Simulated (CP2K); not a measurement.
# C5H11NO (SMILES CC(C)(C)C(N)=O), step by step

Wanted: a geometry optimisation (MNDO), then molecular dynamics (MNDO) of C5H11NO. 

The calculation is run with CP2K 2026.2.

3 further runs of the same task are left out: 1 that didn't finish, 2 set aside as unsound or not needed.

**The experiment to reproduce.**

CRC Handbook of Chemistry and Physics quotes, for the gas at 298.15 K: heat of formation -74.8 kcal/mol.

The results are compared with them further down.

## Step 1: The molecule

C5H11NO has 18 atoms, charge 0, and is taken as a singlet. As SMILES, `CC(C)(C)C(N)=O`. The coordinates come from a GFN2-xTB relaxation. This is one conformer, not always the lowest. The run starts from this shape.

Some bond lengths: C1–C2 1.533 Å, C2–C3 1.530 Å, C2–C4 1.533 Å, C2–C5 1.535 Å, C5–N6 1.355 Å, C5–O7 1.209 Å, C1–H8 1.088 Å, C1–H9 1.088 Å, C1–H10 1.088 Å, C3–H11 1.086 Å, C3–H12 1.088 Å, C3–H13 1.086 Å, C4–H14 1.088 Å, C4–H15 1.088 Å, C4–H16 1.088 Å, N6–H17 1.003 Å. Some angles: C1–C2–C3 109.4°, C1–C2–C4 110.5°, C1–C2–C5 109.7°, C3–C2–C4 109.5°, C3–C2–C5 108.3°, C4–C2–C5 109.4°, C2–C5–N6 115.0°, C2–C5–O7 123.7°, N6–C5–O7 121.3°, C2–C1–H8 109.7°.

## Step 2: A structure relaxation at MNDO (run 1)

Input file molecule.pdb:

```
HETATM    1 C    MOL A   1       0.920   0.707   0.998  1.00  0.00           C
HETATM    2 C    MOL A   1       0.192  -0.182  -0.017  1.00  0.00           C
HETATM    3 C    MOL A   1       1.215  -1.027  -0.778  1.00  0.00           C
HETATM    4 C    MOL A   1      -0.804  -1.104   0.695  1.00  0.00           C
HETATM    5 C    MOL A   1      -0.558   0.696  -1.029  1.00  0.00           C
HETATM    6 N    MOL A   1      -1.494   1.516  -0.493  1.00  0.00           N
HETATM    7 O    MOL A   1      -0.349   0.674  -2.220  1.00  0.00           O
HETATM    8 H    MOL A   1       1.517   0.088   1.665  1.00  0.00           H
HETATM    9 H    MOL A   1       1.584   1.399   0.485  1.00  0.00           H
HETATM   10 H    MOL A   1       0.225   1.283   1.605  1.00  0.00           H
HETATM   11 H    MOL A   1       0.714  -1.646  -1.517  1.00  0.00           H
HETATM   12 H    MOL A   1       1.763  -1.668  -0.091  1.00  0.00           H
HETATM   13 H    MOL A   1       1.918  -0.385  -1.301  1.00  0.00           H
HETATM   14 H    MOL A   1      -1.351  -1.700  -0.032  1.00  0.00           H
HETATM   15 H    MOL A   1      -0.269  -1.779   1.359  1.00  0.00           H
HETATM   16 H    MOL A   1      -1.522  -0.543   1.289  1.00  0.00           H
HETATM   17 H    MOL A   1      -1.684   1.556   0.491  1.00  0.00           H
HETATM   18 H    MOL A   1      -2.015   2.115  -1.110  1.00  0.00           H
END
```

Input file mol.inp:

```
&GLOBAL
 PROJECT mol
 RUN_TYPE GEO_OPT
 PRINT_LEVEL LOW
&END GLOBAL

&FORCE_EVAL
 METHOD QUICKSTEP
 &DFT
  &QS
   METHOD MNDO
   EPS_DEFAULT 1.0E-10
   &SE
    &COULOMB
     CUTOFF [angstrom] 50
     RC_RANGE [angstrom] 0
    &END COULOMB
    &EXCHANGE
     CUTOFF [angstrom] 50
     RC_RANGE [angstrom] 0
    &END EXCHANGE
   &END SE
  &END QS
  ! cluster boundary conditions
  &POISSON
   PERIODIC NONE
   POISSON_SOLVER ANALYTIC
  &END POISSON
  &SCF
   SCF_GUESS ATOMIC
   EPS_SCF 1.0E-07
   MAX_SCF 80
   ADDED_MOS 2
   &DIAGONALIZATION
    ALGORITHM STANDARD
   &END DIAGONALIZATION
   &MIXING
    METHOD DIRECT_P_MIXING
    ALPHA 0.4
   &END MIXING
  &END SCF
  ! extra output
  &PRINT
   &MOMENTS
    PERIODIC F
    REFERENCE COM
    MAX_MOMENT 1
   &END MOMENTS
   &MULLIKEN OFF
   &END MULLIKEN
   &HIRSHFELD OFF
   &END HIRSHFELD
  &END PRINT
 &END DFT
 &SUBSYS
  ! box in angstrom
  &CELL
   ABC 19.9 19.9 19.9
   PERIODIC NONE
  &END CELL
  &TOPOLOGY
   COORD_FILE_NAME molecule.pdb
   COORD_FILE_FORMAT PDB
   CONN_FILE_FORMAT OFF
   &CENTER_COORDINATES
   &END CENTER_COORDINATES
  &END TOPOLOGY
 &END SUBSYS
&END FORCE_EVAL

&MOTION
 &GEO_OPT
  OPTIMIZER BFGS
  MAX_ITER 100
  MAX_FORCE 4.5E-04
  RMS_FORCE 3.0E-04
 &END GEO_OPT
 &PRINT
  &TRAJECTORY
   &EACH
    GEO_OPT 1
   &END EACH
  &END TRAJECTORY
  &FORCES ON
   &EACH
    GEO_OPT 1
   &END EACH
  &END FORCES
  &RESTART OFF
  &END RESTART
  &RESTART_HISTORY OFF
  &END RESTART_HISTORY
 &END PRINT
&END MOTION
```

On the command line:

```sh
$ OMP_NUM_THREADS=1 cp2k.psmp mol.inp > mol.out
```

Output:

```text
CP2K| version string:                                       CP2K version 2026.2
[...]
 GLOBAL| Method name                                                        CP2K
[...]
 GLOBAL| Run type                                                        GEO_OPT
[...]
                             - Atoms:                                         18
[...]
                             - Spherical basis functions:                     39
[...]
 Number of electrons:                                                         42
[...]
     1 P_Mix/Diag. 0.40E+00    0.0     0.77600033       -35.4864611694 -3.55E+01
[...]
  *** SCF run converged in    20 steps ***
[...]
 ENERGY| Total FORCE_EVAL ( QS ) energy [hartree]            -48.694218940418239
[...]
 OPT| Step number                                                              0
[...]
 OPT| Total energy [hartree]                                      -48.6942189404
[...]
 OPT| Step number                                                             31
[...]
 OPT| Total energy [hartree]                                      -48.7100027826
[...]
 OPT| Step number                                                             32
[...]
 OPT| Total energy [hartree]                                      -48.7100038493
[...]
 ***                    GEOMETRY OPTIMIZATION COMPLETED                      ***
[...]
    13 DIIS/Diag.  0.11E-06    0.0     0.00000008       -48.7100038493  0.00E+00
  *** SCF run converged in    13 steps ***
  Core-core repulsion energy [eV]:                           4351.06100075597533
  Core Hamiltonian energy [eV]:                             -2065.28173274023266
  Two-electron integral energy [eV]:                        -7222.49176082849772
  Electronic energy [eV]:                                   -5676.52761315448151
  Total energy [eV]:                                        -1325.46661239850619
  Atomic reference energy [eV]:                              1323.29501498306786
  Heat of formation [kcal/mol]:                               -50.07823003803227
[...]
 SE_DIPOLE| Moment [Debye]         -0.17109453      -0.59479920      -2.93541877
 SE_DIPOLE| Derivative [a.u.]       0.00000000       0.00000000       0.00000000
 ENERGY| Total FORCE_EVAL ( QS ) energy [hartree]            -48.710003849331940
[...]
```

It took 2.3 s on 1 thread of Arm Neoverse N1, shared host; peak memory 0.14 GiB.

Step by step:

| step | energy from the first frame kept (eV) | largest force (eV/Å) |
| --- | --- | --- |
| 1 | 0.0000 | 0.7433 |
| 3 | -0.0511 | 0.1755 |
| 5 | -0.0601 | 0.1216 |
| 7 | -0.0620 | 0.0443 |
| 9 | -0.0663 | 0.2344 |
| 11 | -0.0698 | 0.2347 |
| 13 | 0.6875 | 6.6792 |
| 15 | -0.0860 | 0.2407 |
| 17 | -0.0918 | 0.2468 |
| 19 | 0.0119 | 2.1505 |
| 21 | -0.1068 | 0.1637 |
| 23 | -0.1102 | 0.0428 |
| 25 | -0.1106 | 0.0538 |
| 27 | -0.1111 | 0.0361 |
| 29 | -0.1114 | 0.0233 |
| 31 | -0.1117 | 0.0159 |
| 33 | -0.1117 | 0.0052 |

After the run. Some bond lengths: C1–C2 1.556 Å, C2–C3 1.561 Å, C2–C4 1.557 Å, C2–C5 1.558 Å, C5–N6 1.420 Å, C5–O7 1.230 Å, C1–H8 1.109 Å, C1–H9 1.109 Å, C1–H10 1.109 Å, C3–H11 1.108 Å, C3–H12 1.110 Å, C3–H13 1.108 Å, C4–H14 1.109 Å, C4–H15 1.110 Å, C4–H16 1.108 Å, N6–H17 1.000 Å. Some angles: C1–C2–C3 108.5°, C1–C2–C4 110.7°, C1–C2–C5 109.1°, C3–C2–C4 108.0°, C3–C2–C5 110.2°, C4–C2–C5 110.3°, C2–C5–N6 118.7°, C2–C5–O7 124.1°, N6–C5–O7 117.0°, C2–C1–H8 111.3°.

## Step 3: A short trajectory at MNDO (NVT dynamics, thermostat CSVR) (run 2)

Input file molecule.pdb:

```
HETATM    1 C    MOL A   1      10.946  10.488  11.240  1.00  0.00           C
HETATM    2 C    MOL A   1      10.189   9.599  10.211  1.00  0.00           C
HETATM    3 C    MOL A   1      11.233   8.725   9.447  1.00  0.00           C
HETATM    4 C    MOL A   1       9.198   8.642  10.936  1.00  0.00           C
HETATM    5 C    MOL A   1       9.421  10.517   9.213  1.00  0.00           C
HETATM    6 N    MOL A   1       8.268  11.207   9.670  1.00  0.00           N
HETATM    7 O    MOL A   1       9.701  10.626   8.020  1.00  0.00           O
HETATM    8 H    MOL A   1      11.602   9.877  11.893  1.00  0.00           H
HETATM    9 H    MOL A   1      11.588  11.237  10.733  1.00  0.00           H
HETATM   10 H    MOL A   1      10.257  11.041  11.909  1.00  0.00           H
HETATM   11 H    MOL A   1      10.749   8.073   8.693  1.00  0.00           H
HETATM   12 H    MOL A   1      11.782   8.063  10.148  1.00  0.00           H
HETATM   13 H    MOL A   1      11.990   9.344   8.926  1.00  0.00           H
HETATM   14 H    MOL A   1       8.581   8.074  10.211  1.00  0.00           H
HETATM   15 H    MOL A   1       9.743   7.903  11.560  1.00  0.00           H
HETATM   16 H    MOL A   1       8.506   9.179  11.615  1.00  0.00           H
HETATM   17 H    MOL A   1       8.297  11.555  10.608  1.00  0.00           H
HETATM   18 H    MOL A   1       7.924  11.927   9.061  1.00  0.00           H
END
```

Input file calc.inp:

```
&GLOBAL
  PROJECT_NAME calc
  RUN_TYPE MD
  PRINT_LEVEL LOW
  SEED 349
&END

# ionic moves
&MOTION
  &MD
    ENSEMBLE NVT
    STEPS 30
    TIMESTEP 0.25
    TEMPERATURE 500
    &THERMOSTAT
      TYPE CSVR
      REGION GLOBAL
      &CSVR
        TIMECON [fs] 50
      &END
    &END
  &END
  &PRINT
    &TRAJECTORY
      &EACH
        MD 1
      &END
    &END
    &FORCES ON
      &EACH
        MD 1
      &END
    &END
    &RESTART OFF
    &END
    &RESTART_HISTORY OFF
    &END
  &END
&END

&FORCE_EVAL
  METHOD QS
  &DFT
    CHARGE 0
    MULTIPLICITY 1
    # Quickstep
    &QS
      METHOD MNDO
      EPS_DEFAULT 1.0E-10
      &SE
        &COULOMB
          CUTOFF [angstrom] 50
          RC_RANGE [angstrom] 0
        &END
        &EXCHANGE
          CUTOFF [angstrom] 50
          RC_RANGE [angstrom] 0
        &END
      &END
    &END
    &POISSON
      PERIODIC NONE
      POISSON_SOLVER ANALYTIC
    &END
    &SCF
      SCF_GUESS ATOMIC
      EPS_SCF 1.0E-07
      MAX_SCF 80
      ADDED_MOS 2
      &DIAGONALIZATION
        ALGORITHM STANDARD
      &END
      &MIXING
        METHOD DIRECT_P_MIXING
        ALPHA 0.4
      &END
    &END
    # extra output
    &PRINT
      &MOMENTS
        PERIODIC F
        REFERENCE COM
        MAX_MOMENT 1
      &END
      &MULLIKEN OFF
      &END
      &HIRSHFELD OFF
      &END
    &END
  &END
  &SUBSYS
    # vacuum box
    &CELL
      ABC [angstrom] 20.1 20 19.9
      PERIODIC NONE
    &END
    &TOPOLOGY
      COORD_FILE_NAME molecule.pdb
      COORD_FILE_FORMAT PDB
      CONN_FILE_FORMAT OFF
      &CENTER_COORDINATES
      &END
    &END
  &END
&END
```

On the command line:

```sh
$ OMP_NUM_THREADS=1 cp2k.psmp -i calc.inp > calc.out 2>&1
```

Output:

```text
CP2K| version string:                                       CP2K version 2026.2
[...]
 GLOBAL| Method name                                                        CP2K
[...]
 GLOBAL| Run type                                                             MD
[...]
                             - Atoms:                                         18
[...]
                             - Spherical basis functions:                     39
[...]
 Number of electrons:                                                         42
[...]
     1 P_Mix/Diag. 0.40E+00    0.0     0.77871873       -35.7482848827 -3.57E+01
[...]
  *** SCF run converged in    22 steps ***
[...]
 ENERGY| Total FORCE_EVAL ( QS ) energy [hartree]            -48.710001446657699
[...]
 MD| Step number                                                               1
[...]
    15 DIIS/Diag.  0.59E-07    0.0     0.00000006       -48.6852519593  9.95E-14
  *** SCF run converged in    15 steps ***
  Core-core repulsion energy [eV]:                           4369.55330297672208
  Core Hamiltonian energy [eV]:                             -2069.59749756494375
  Two-electron integral energy [eV]:                        -7249.49776925984770
  Electronic energy [eV]:                                   -5694.34638219486715
  Total energy [eV]:                                        -1324.79307921814598
  Atomic reference energy [eV]:                              1323.29501498306786
  Heat of formation [kcal/mol]:                               -34.54618468536380
[...]
 SE_DIPOLE| Moment [Debye]          0.35281184      -0.34748452      -3.11381950
 SE_DIPOLE| Derivative [a.u.]       0.00018987       0.00027462       0.00005970
 ENERGY| Total FORCE_EVAL ( QS ) energy [hartree]            -48.685251959317696
[...]
 MD| Temperature [K]                             171.906246           286.417259
[...]
```

It took 2.1 s on 1 thread of Arm Neoverse N1, shared host; peak memory 0.14 GiB.

Steps, from the record of the run:

| step | potential energy change (eV) | largest force (eV/Å) | temperature (K) |
| --- | --- | --- | --- |
| 0 | 0.0000 | 0.0596 | 500 |
| 2 | 0.0284 | 0.8218 | 453 |
| 4 | 0.1035 | 1.5106 | 425 |
| 6 | 0.2026 | 2.0186 | 368 |
| 8 | 0.2982 | 2.3257 | 296 |
| 10 | 0.3709 | 2.4478 | 255 |
| 12 | 0.4110 | 2.4596 | 248 |
| 14 | 0.4208 | 2.3202 | 252 |
| 16 | 0.4111 | 2.0524 | 256 |
| 18 | 0.3985 | 1.9613 | 281 |
| 20 | 0.4018 | 2.0496 | 278 |
| 22 | 0.4342 | 2.1837 | 277 |
| 24 | 0.4961 | 2.6650 | 249 |
| 26 | 0.5731 | 3.1978 | 220 |
| 28 | 0.6426 | 3.6665 | 190 |
| 30 | 0.6735 | 3.9267 | 172 |

## Step 4: Summary of results

```
                                       quantity           value
           run 1, MNDO: total energy at the end    -48.71000 Eh
                     run 1, MNDO: dipole moment          3.00 D
                 run 1, MNDO: heat of formation  -50.1 kcal/mol
run 2, MNDO: potential energy of the last frame    -48.68525 Eh
```

The optimisation (run 1, MNDO) took 32 steps. At MNDO: The measured heat of formation at 298 K is -74.8 kcal/mol (CRC Handbook of Chemistry and Physics); the method is off by +24.8 kcal/mol. The run spans only 8 fs, so it is not equilibrated: the temperature averages 242 K over its second half, against 500 K at the start, as kinetic energy flows into the vibrations of a start near a minimum.
